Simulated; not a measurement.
# InTe: stress in a strained cell, part 2 of 2

InTe is deformed so: xy engineering shear strain of -1.5 %. What stress and forces result, by LAPW, PAW and all-electron datasets made for the crystal?

DFT PBE; a database cell (COD). «Crystal datasets» are all-electron PAW datasets made for this crystal.

### Step 5. Datasets made for this crystal

input.yaml

```yaml
crystal:
  lattice:
    - [-0.0216375, 2.885, 2.885]
    - [2.885, -0.0216375, 2.885]
    - [2.8633625, 2.8633625, 0.0]
  atoms:
    - { symbol: In, position: [0.0, 0.0, 0.0] }
    - { symbol: Te, position: [0.5, 0.5, 0.5] }
kpoints:
  mp_grid: { grid: [10, 10, 10] }
scf:
  occupations: { method: fermi_dirac, width: 0.03 }
hamiltonian:
  xc: pbe
  pseudopotentials: { kind: all_electron, datasets: crystal }
output:
  forces: true
  stress: true
  eigenvalues: true
  efg: { contact_densities: true }
```

Run with:

```
$ dft run input.yaml --threads 1 --pin off --max-ram 2048MiB --backend cpu --events-out ev --progress --plain --runs-dir out
```

Log:

```text
hamiltonian.pseudopotentials.datasets: crystal makes datasets for this crystal and solves the spheres of its atoms anew in each pass: cutoff 260.0 eV, the density's 1040.0 eV; for an error of 0.50 meV an atom under PBE, 1.0 meV for the cell; an energy difference from a run of another recipe may be off by several times the error for the cell, under r2SCAN by more, where some 0.1 meV an atom stays at smaller errors; In in spheres of 1.376 Å, 13 of its electrons in bands, 8 on its site; Te in spheres of 1.376 Å, 6 of its electrons in bands, 10 on its site; only band paths and densities of states list, in semicore columns, the levels of the semicore shells that are solved separately: 4s of In, 4p of In, 4d of Te
In, Te: output.efg is read without spin–orbit coupling, which moves field gradients at and beside such atoms by some per cent and up to a factor of two; PAW files take it under magnetization.noncollinear and magnetization.spin_orbit
Engine: dft
Pseudopotentials: kind: all_electron
Pseudopotential: In, paw, valence charge 21, recommended cutoff 260 eV (normal), Koelling and Harmon's equation, gaussian nucleus
Pseudopotential: Te, paw, valence charge 16, recommended cutoff 260 eV (normal), Koelling and Harmon's equation, gaussian nucleus
Functional definition: PBE
  parameter kappa = 0.804
  parameter beta = 0.06672455060314922
  exchange = pbe_x(kappa = kappa, mu = beta*pi^2/3)
  correlation = pbe_c(beta = beta)
Crystal: 2 atoms, lattice volume = 48.022 Å³
Basis set: ecut = 260 eV, 459 PW (Γ), exchange–correlation on 48×48×48 points (8 copies of the dense FFT grid, shifted against one another)
Bands: 14, of which v1, the nominal top of the filled ones, is band 10 counted from 1 (9 counted from 0)
Symmetry: 8 space group operations
Space group: Immm (ITA 71), of the structure as read, at distance tolerance 3.6e-5 Å
k-points: 171 of 1000
Non-local potential: In, projectors of the file, l = 0: 1, l = 1: 1, l = 2: 2
Non-local potential: Te, projectors of the file, l = 0: 1, l = 1: 1
PAW form: soft (Blöchl's): semilocal exchange-correlation on the pseudo side does not see the compensation charge
PAW one-centre angular grid: In, 590 points (default); XC on its mesh's 1869 points in the sphere
PAW one-centre angular grid: Te, 110 points (default); XC on its mesh's 1857 points in the sphere
Initial density: superposition of atomic densities (neutral atoms: chi_scale 0, normalization atom)
Initial wavefunctions: pseudopotential atomic-orbital guess
Functional: x = pbe(κ = 0.804, μ = 0.2195149727645171), c = pbe(β = 0.06672455060314922)
iter 1 solved again at ethr=1.40e-3 eV; its pass at ethr=1.00e-1 eV (dr2=2.67e-1 eV) is discarded
SCF iter   1: F=—  HF=-344930.317945 eV  |F-HF|=—  |Δ(HF+E_count)|=         —  Δρ=1.83e-2  dr2=2.19e-1  ethr=1.40e-3  ⟨swp⟩=5.0  Hψ=15025  notcnv=0
preconditioner: auto → none  [insulator: Δε(μ)=0.132 eV  Ē_g=14.916 eV  σ=0.030 eV  W_gap=0.57  n_scr=14 (ndim 8)  ℏωp=23.4 eV  f_vac=0.000  D(μ)=0.23/eV (n_scr^D=0)  ε∞_Penn≈3.5]
iter 2 solved again at ethr=1.02e-4 eV; its pass at ethr=1.15e-3 eV (dr2=1.93e-2 eV) is discarded
SCF iter   2: F=—  HF=-344930.267843 eV  |F-HF|=—  |Δ(HF+E_count)|=   5.01e-2  Δρ=7.46e-3  dr2=1.95e-2  ethr=1.02e-4  ⟨swp⟩=2.3  Hψ=11619  notcnv=0  defer=21
SCF iter   3: F=—  HF=-344930.271586 eV  |F-HF|=—  |Δ(HF+E_count)|=   3.74e-3  Δρ=2.67e-3  dr2=4.61e-3  ethr=1.02e-4  ⟨swp⟩=3.0  Hψ=5190  notcnv=0  defer=2
SCF iter   4: F=—  HF=-344930.269738 eV  |F-HF|=—  |Δ(HF+E_count)|=   1.85e-3  Δρ=4.03e-4  dr2=6.79e-5  ethr=2.43e-5  ⟨swp⟩=3.0  Hψ=6227  notcnv=0  defer=1
SCF iter   5: F=—  HF=-344930.270562 eV  |F-HF|=—  |Δ(HF+E_count)|=   8.24e-4  Δρ=1.60e-4  dr2=1.06e-5  ethr=3.57e-7  ⟨swp⟩=3.0  Hψ=6875  notcnv=0  defer=1
SCF iter   6: F=—  HF=-344930.270548 eV  |F-HF|=—  |Δ(HF+E_count)|=   1.41e-5  Δρ=5.80e-5  dr2=1.27e-6  ethr=5.55e-8  ⟨swp⟩=3.0  Hψ=5268  notcnv=0  defer=2
SCF iter   7: F=—  HF=-344930.270546 eV  |F-HF|=—  |Δ(HF+E_count)|=   2.50e-6  Δρ=8.27e-6  dr2=5.09e-8  ethr=6.70e-9  ⟨swp⟩=3.0  Hψ=5706  notcnv=0
SCF iter   8: F=-344930.270546 eV  HF=-344930.270546 eV  |F-HF|=5.24e-9  |Δ(HF+E_count)|=   2.15e-8  Δρ=2.77e-6  dr2=3.98e-9  ethr=2.68e-10  ⟨swp⟩=3.0  Hψ=4634  notcnv=0  defer=1
SCF 1 converged in 8 iterations: F = -344930.270545 eV  dr2 = 3.98e-9
  Residual-converged pass: ⟨swp⟩=2.6  Hψ=4185  notcnv=0  max |occ|·‖R‖ = 5.3e-6 eV (tolerance 5.3e-6 eV)  dr2=3.98e-9  dr2_onsite=3.76e-9  max |Δocc| = 9.2e-10
SCF converged after 8 iterations
Free energy (F): -344930.270545 eV
Harris-Foulkes:  -344930.270545 eV  (|F-HF|=5.24e-9)
Internal energy: -344930.269722 eV  (E = F + TS)
E sigma→0 (E₀):  -344930.270133 eV
Entropy (-TS):   -0.000823 eV (-0.411 meV/atom)
Past the cutoff: the bands carry plane waves up to 1.75 times it, of which those up to 1.5 times it add -0.000151 eV an atom, each by itself; the spheres take 0.000260 eV an atom off the energy for waves past 1.75 times it
By the cutoff:   a pressure is off by up to 0.007 GPa (1.2 times the spheres' own share and the shells' term, over an atom's volume, and 0.004 GPa: a bound that held against runs at twice the plane waves)
Past the cutoffs: a stress includes 0.0013 GPa for waves and charges beyond them, in addition to the slope of what the spheres take
In the spheres:  the bands' charges fall short by 1.6e-6 e at most (sound up to 1e-3), those of shells solved beside the bands by 3.5e-7 e (sound up to 5e-4)
Fermi energy:    16.705024 eV
--- Per-component energies (eV) ---
  The terms above E_closure are by the made datasets' own strengths, without shells solved beside the bands.
--- Forces (eV/Å), atoms counted from 1 ---
  atom   1  In     0.00000000     0.00000000    -0.00000000
  atom   2  Te     0.00000000     0.00000000    -0.00000000
  max |Σ_I F_I| component: 1.68e-30 eV/Å
--- Stress (GPa, compression-positive) ---
       19.732003       0.267223       0.000000
        0.267223      19.732003       0.000000
        0.000000       0.000000      19.692238
  P = ⅓ Tr σ = 19.7187 GPa (197.187 kbar)
  It holds what live shells' own plane waves past their cutoff add
--- PAW observables at the nuclei: V_zz in 10²¹ V/m², potentials from the cell's mean, atoms counted from 1 ---
  atom   1  In V_zz =    +0.151008   η = 0.9016   by run symmetry: allowed
            electrostatic potential = -7942.849567 V   contact ρ = 1133001.198957 e/Å³
  atom   2  Te V_zz =    -1.286114   η = 0.9834   by run symmetry: allowed
            electrostatic potential = -8652.682049 V   contact ρ = 1468577.153840 e/Å³
--- Band table (eV; the first three rows and the last of 171) ---
  k-point 0: bands = ["1.3290", "1.3292", "1.3666", "1.3678", "1.3695", "2.2775", "14.3520", "14.4377", "14.5276", "15.3055", "21.7465", "21.8634"]
  k-point 1: bands = ["1.3223", "1.3229", "1.3677", "1.3710", "1.3726", "2.3918", "13.1243", "14.3748", "14.4852", "16.4729", "21.0516", "21.3294"]
  k-point 2: bands = ["1.3021", "1.3044", "1.3638", "1.3845", "1.3859", "2.7248", "11.4209", "14.4492", "14.5430", "17.4100", "20.1421", "20.1711"]
  k-point 170: bands = ["0.8884", "1.3270", "1.3647", "1.4530", "1.4540", "5.2003", "9.7399", "12.1663", "12.2530", "12.3684", "18.5680", "24.5199"]
```

Wall time 19 s (1 thread of Arm Neoverse V1, shared host); peak memory 0.64 GiB.

In short: pressure 19.72 GPa; no gap; Vzz In1 0.15 (η = 0.90), Te2 -1.29 (η = 0.98) (10²¹ V/m²).

### Step 6. Side by side

Stress (GPa, compression positive):

```tsv
method	xx	yy	zz	yz	xz	xy
LAPW	19.73	19.73	19.69	0.00	0.00	0.27
PAW	19.72	19.72	19.68	0.00	0.00	0.27
crystal datasets	19.73	19.73	19.69	0.00	0.00	0.27
```

```
          method  pressure (GPa)  Vzz In1 (10²¹ V/m²)  Vzz Te2 (10²¹ V/m²)  SCF cycles, all passes  time
            LAPW           19.72                    –                    –                       6  52 s
             PAW           19.71                 0.15                -1.31                       6  13 s
crystal datasets           19.72                 0.15                -1.29                       8  19 s
```

### Step 7. Results

This closing draws on all 2 parts.

| quantity | value |
| --- | --- |
| pressure | LAPW 19.72, PAW 19.71, crystal datasets 19.72 GPa |
| largest shear or deviatoric stress (LAPW) | 0.27 GPa |

The largest part of the stress beyond the pressure is 0.27 GPa in size, in the xy component; the atoms are carried along and not relaxed. No run of the undeformed cell stands beside it, so the pressure holds what the given cell had before the change. PAW: stress within 0.01 GPa of LAPW. Crystal datasets: stress within 0.01 GPa of LAPW. Spin-orbit coupling is left out, though the cell holds Te; in elements this heavy it can shift bands and gaps by tenths of an eV.
